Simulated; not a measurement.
# C₂H₇OPSi: one molecule under many settings, part 2 of 2

Gaussian basis; the settings change from run to run. The steps go on from the part before.

**7. wB97M-V/def2-TZVPP**

in.yaml reads:

```yaml
crystal:
  periodic: [false, false, false]
  atoms:
    - {symbol: C, position_ang: [1.372753, -1.189019, 0.582796]}
    - {symbol: C, position_ang: [0.201220, -0.553250, 0.581035]}
    - {symbol: O, position_ang: [-0.981660, -1.129225, 0.928576]}
    - {symbol: Si, position_ang: [0.028823, 1.244955, 0.066035]}
    - {symbol: P, position_ang: [-1.297934, 1.546493, -1.728649]}
    - {symbol: H, position_ang: [1.465170, -2.234386, 0.870336]}
    - {symbol: H, position_ang: [2.277671, -0.671436, 0.295743]}
    - {symbol: H, position_ang: [-0.832169, -2.049982, 1.173704]}
    - {symbol: H, position_ang: [-0.556002, 2.031670, 1.183605]}
    - {symbol: H, position_ang: [1.389848, 1.750161, -0.246433]}
    - {symbol: H, position_ang: [-0.679581, 0.500748, -2.465801]}
    - {symbol: H, position_ang: [-2.311337, 0.698173, -1.206944]}
basis:
  gaussian: {orbitals: def2-TZVPP}
hamiltonian: {xc: {name: wB97M-V}}
```

Run with:

```console
> dft run in.yaml --threads 4 --pin off --events-out ev --progress --plain --max-ram 10444MiB
```

The program printed, shortened:

```text
Functional definition: wB97M-V
  name "wB97M-V"
  cite "Mardirossian & Head-Gordon, J. Chem. Phys. 144, 214110 (2016) doi:10.1063/1.4952647"
  cite "Becke, J. Chem. Phys. 107, 8554 (1997) doi:10.1063/1.475007"
  cite "Vydrov & Van Voorhis, J. Chem. Phys. 133, 244103 (2010) doi:10.1063/1.3521275"
  # Of w^i u^j: cxij and so on, Table III.
[...]
  gx(w, u) = 1 - cx + cx01*u + cx10*w
  gss(w, u) = css00 + css04*u^4 + css10*w + css20*w^2 + css43*w^4*u^3
  gos(w, u) = cos00 + cos10*w + (cos20 + cos21*u)*w^2 + (cos60 + cos61*u)*w^6
[...]
      + integral(e_c_pw_mod_opposite_spin*gos(b97_w_opposite, b97_u_opposite)) + vv10(b, c)
1502 factors; their error is unknown
349 factors; integrals over basis functions are off by at most 1.2e-5 eV
[...]
mean field -21400.17272807 eV, -786.4418421986 hartree, gradient 5.2e-5 eV, S^2 0.000000; 0 other end points of the search recorded, 0 dependent functions left out
reference -21400.17278194 eV, -786.4418441781 hartree; 28, 28 occupied and 247, 247 virtual orbitals, 1502 factors
Total energy: -21400.17278194 eV, -786.4418441781 hartree
```

It took 12 s on 4 threads of Arm Neoverse V1, shared host; peak memory 0.78 GiB.

**8. PBE/cc-pVDZ**

Options: unrestricted orbitals, a point charge of 1.00 e beside it.

Changes to in.yaml since step 7:

```diff
@@ -16,3 +16,4 @@
 basis:
-  gaussian: {orbitals: def2-TZVPP}
-hamiltonian: {xc: {name: wB97M-V}}
+  gaussian: {orbitals: cc-pVDZ, point_charges: [{charge: 1.00, position_ang: [6.591, 0.791, 0.998]}]}
+magnetization: {spin_polarized: true, initial_magnetization: 0}
+hamiltonian: {xc: {name: PBE}}
```

Same command.

The program printed:

```text
Functional definition: PBE
  name "PBE"
  cite "Perdew, Burke & Ernzerhof, Phys. Rev. Lett. 77, 3865 (1996) doi:10.1103/PhysRevLett.77.3865"
  parent pbe
  parameter kappa = 0.804
  parameter beta = 0.06672455060314922
  exchange = pbe_x(kappa = kappa, mu = beta*pi^2/3)
  correlation = pbe_c(beta = beta)
1401 factors; their error is unknown
mean field evaluation 1: about -21379.4835 eV, gradient 3.9e1 eV
mean field evaluation 2: about -21366.8476 eV, gradient 6.0e1 eV
mean field evaluation 4: about -21387.0487 eV, gradient 8.2e0 eV
mean field evaluation 8: about -21387.3597 eV, gradient 2.4e-1 eV
mean field evaluation 16: about -21387.3113 eV, gradient 1.8e-4 eV
mean field -21387.31129856 eV, -785.9691933819 hartree, gradient 5.3e-5 eV, S^2 0.000000; 0 other end points of the search recorded, 0 dependent functions left out
reference -21387.31133644 eV, -785.9691947737 hartree; 28, 28 occupied and 85, 85 virtual orbitals, 1401 factors
Total energy: -21387.31133644 eV, -785.9691947737 hartree
```

It took 2.2 s on 4 threads of Arm Neoverse V1, shared host.

⟨S²⟩ 0.000.

**9. B3LYP/pcseg-2**

Options: coordinates scaled by 1.05, a point charge of 1.00 e beside it, D4 dispersion.

in.yaml reads:

```yaml
crystal:
  periodic: [false, false, false]
  atoms:
    - {symbol: C, position_ang: [1.441391, -1.248470, 0.611935]}
    - {symbol: C, position_ang: [0.211281, -0.580913, 0.610087]}
    - {symbol: O, position_ang: [-1.030743, -1.185686, 0.975004]}
    - {symbol: Si, position_ang: [0.030264, 1.307202, 0.069337]}
    - {symbol: P, position_ang: [-1.362831, 1.623818, -1.815081]}
    - {symbol: H, position_ang: [1.538428, -2.346105, 0.913853]}
    - {symbol: H, position_ang: [2.391555, -0.705008, 0.310530]}
    - {symbol: H, position_ang: [-0.873778, -2.152481, 1.232389]}
    - {symbol: H, position_ang: [-0.583803, 2.133253, 1.242785]}
    - {symbol: H, position_ang: [1.459340, 1.837669, -0.258754]}
    - {symbol: H, position_ang: [-0.713560, 0.525785, -2.589091]}
    - {symbol: H, position_ang: [-2.426904, 0.733081, -1.267291]}
basis:
  gaussian: {orbitals: pcseg-2, point_charges: [{charge: 1.00, position_ang: [5.998, 0.903, -0.102]}]}
hamiltonian: {xc: {name: B3LYP}, dispersion: d4}
output: {forces: true}
```

The command is unchanged.

The program printed, shortened:

```text
Functional definition: B3LYP
  name "B3LYP"
  cite "Stephens, Devlin, Chabalowski & Frisch, J. Phys. Chem. 98, 11623 (1994) doi:10.1021/j100096a001"
  cite "Becke, Phys. Rev. A 38, 3098 (1988) doi:10.1103/PhysRevA.38.3098"
  cite "Lee, Yang & Parr, Phys. Rev. B 37, 785 (1988) doi:10.1103/PhysRevB.37.785"
  cite "Vosko, Wilk & Nusair, Can. J. Phys. 58, 1200 (1980) doi:10.1139/p80-159"
[...]
1398 factors; their error is unknown
[...]
mean field -21404.23012553 eV, -786.5909488048 hartree, gradient 3.4e-5 eV, S^2 0.000000; 0 other end points of the search recorded, 0 dependent functions left out
[...]
reference -21404.23046070 eV, -786.5909611221 hartree; 28, 28 occupied and 228, 228 virtual orbitals, 1398 factors
Total energy: -21404.67147174 eV, -786.6071679790 hartree
Atom 0 at     1.441391    -1.248470     0.611935 Å, force    -1.409917     0.464925     0.112215 eV/Å
[...]
Atom 2 at    -1.030743    -1.185686     0.975004 Å, force     2.339357    -0.821951    -0.125986 eV/Å
Atom 3 at     0.030264     1.307202     0.069337 Å, force    -0.326976    -0.180924     0.260983 eV/Å
Atom 4 at    -1.362831     1.623818    -1.815081 Å, force     0.229911    -1.716286     0.541327 eV/Å
Atom 5 at     1.538428    -2.346105     0.913853 Å, force    -0.141510     1.665366    -0.468962 eV/Å
Atom 6 at     2.391555    -0.705008     0.310530 Å, force    -1.479932    -0.737538     0.414904 eV/Å
Atom 7 at    -0.873778    -2.152481     1.232389 Å, force    -0.234009     1.928458    -0.529123 eV/Å
Atom 8 at    -0.583803     2.133253     1.242785 Å, force     0.581653    -0.676213    -0.909379 eV/Å
Atom 9 at     1.459340     1.837669    -0.258754 Å, force    -0.939636    -0.450269     0.272319 eV/Å
Atom 10 at    -0.713560     0.525785    -2.589091 Å, force    -0.535689     0.878261     0.671441 eV/Å
Atom 11 at    -2.426904     0.733081    -1.267291 Å, force     0.943190     0.730746    -0.436264 eV/Å
Dipole moment:    -0.211353    -0.337474     0.043623 e Å
```

It took 5.5 s on 4 threads of Arm Neoverse V1, shared host; peak memory 0.72 GiB.

Largest force 2.483 eV/Å, dipole 1.92 D.

**10. HF/pcseg-2**

in.yaml reads:

```yaml
crystal:
  periodic: [false, false, false]
  atoms:
    - {symbol: C, position_ang: [1.372753, -1.189019, 0.582796]}
    - {symbol: C, position_ang: [0.201220, -0.553250, 0.581035]}
    - {symbol: O, position_ang: [-0.981660, -1.129225, 0.928576]}
    - {symbol: Si, position_ang: [0.028823, 1.244955, 0.066035]}
    - {symbol: P, position_ang: [-1.297934, 1.546493, -1.728649]}
    - {symbol: H, position_ang: [1.465170, -2.234386, 0.870336]}
    - {symbol: H, position_ang: [2.277671, -0.671436, 0.295743]}
    - {symbol: H, position_ang: [-0.832169, -2.049982, 1.173704]}
    - {symbol: H, position_ang: [-0.556002, 2.031670, 1.183605]}
    - {symbol: H, position_ang: [1.389848, 1.750161, -0.246433]}
    - {symbol: H, position_ang: [-0.679581, 0.500748, -2.465801]}
    - {symbol: H, position_ang: [-2.311337, 0.698173, -1.206944]}
basis:
  gaussian: {orbitals: pcseg-2}
hamiltonian: {xc: {name: HF}}
output: {forces: true}
```

The command is unchanged.

The program printed, shortened:

```text
Functional definition: HF
  name "HF"
  cite "Fock, Z. Phys. 61, 126 (1930) doi:10.1007/BF01340294"
  parent pbe
[...]
1702 factors; their error is unknown
[...]
mean field -21344.46160709 eV, -784.3944962650 hartree, gradient 1.3e-5 eV, S^2 0.000000; 0 other end points of the search recorded, 0 dependent functions left out
[...]
reference -21344.46160709 eV, -784.3944962650 hartree; 28, 28 occupied and 228, 228 virtual orbitals, 1702 factors
Total energy: -21344.46160709 eV, -784.3944962650 hartree
Atom 0 at     1.372753    -1.189019     0.582796 Å, force    -0.390909     0.125058     0.038402 eV/Å
Atom 1 at     0.201220    -0.553250     0.581035 Å, force     0.488851    -0.414247     0.005113 eV/Å
Atom 2 at    -0.981660    -1.129225     0.928576 Å, force     0.638371    -1.260585     0.281373 eV/Å
Atom 3 at     0.028823     1.244955     0.066035 Å, force     0.242804     0.492486     0.259591 eV/Å
Atom 4 at    -1.297934     1.546493    -1.728649 Å, force    -0.145365    -0.713660    -0.072230 eV/Å
Atom 5 at     1.465170    -2.234386     0.870336 Å, force    -0.023134     0.392733    -0.102697 eV/Å
Atom 6 at     2.277671    -0.671436     0.295743 Å, force    -0.352294    -0.213205     0.111136 eV/Å
Atom 7 at    -0.832169    -2.049982     1.173704 Å, force    -0.345384     1.188646    -0.289365 eV/Å
Atom 8 at    -0.556002     2.031670     1.183605 Å, force     0.109415    -0.145025    -0.140357 eV/Å
Atom 9 at     1.389848     1.750161    -0.246433 Å, force    -0.196099    -0.071334     0.058428 eV/Å
Atom 10 at    -0.679581     0.500748    -2.465801 Å, force    -0.120971     0.315288     0.013266 eV/Å
Atom 11 at    -2.311337     0.698173    -1.206944 Å, force     0.094715     0.303846    -0.162659 eV/Å
Dipole moment:     0.192688    -0.398279     0.111594 e Å
```

Run time: 3.9 s. Hardware: 4 threads of Arm Neoverse V1, shared host; peak memory 0.79 GiB.

Largest force 1.441 eV/Å, dipole 2.19 D.

**11. The runs in one table**

| level | charge | multiplicity | geometry | functions | energy (eV) | time |
| --- | --- | --- | --- | --- | --- | --- |
| revPBE0/def2-TZVPP | 0 | 1 | shaken | 275 | -21398.564 | 3.7 s |
| revPBE/def2-TZVP | 0 | 1 | relaxed | 209 | -21399.166 | 2.1 s |
| r2SCANh/def2-TZVP | 1 | 2 | shaken | 209 | -21384.261 | 20 s |
| wB97X-V/pcseg-2 | 1 | 2 | shaken | 256 | -21382.132 | 34 s |
| B2PLYP/aug-cc-pVDZ | 1 | 2 | relaxed | 186 | -21381.340 | 45 s |
| wB97M-V/def2-TZVPP | 0 | 1 | relaxed | 275 | -21400.173 | 12 s |
| PBE/cc-pVDZ | 0 | 1 | relaxed, point charge | 113 | -21387.311 | 2.2 s |
| B3LYP/pcseg-2 | 0 | 1 | scaled, point charge | 256 | -21404.671 | 5.5 s |
| HF/pcseg-2 | 0 | 1 | relaxed | 256 | -21344.462 | 3.9 s |

**12. Summary of results**

The summary covers parts 1 to 2.

| quantity | value |
| --- | --- |
| runs | 9 |
| quickest | revPBE/def2-TZVP, 2.1 s |
| slowest | B2PLYP/aug-cc-pVDZ, 45 s |
| spread of total energies, same state and geometry | 55.7 eV |

B2PLYP/aug-cc-pVDZ took 21 times as long as revPBE/def2-TZVP. The jobs differ in tasks and options as well as level. The totals spread over 56 eV; they can't be compared across methods or bases. 
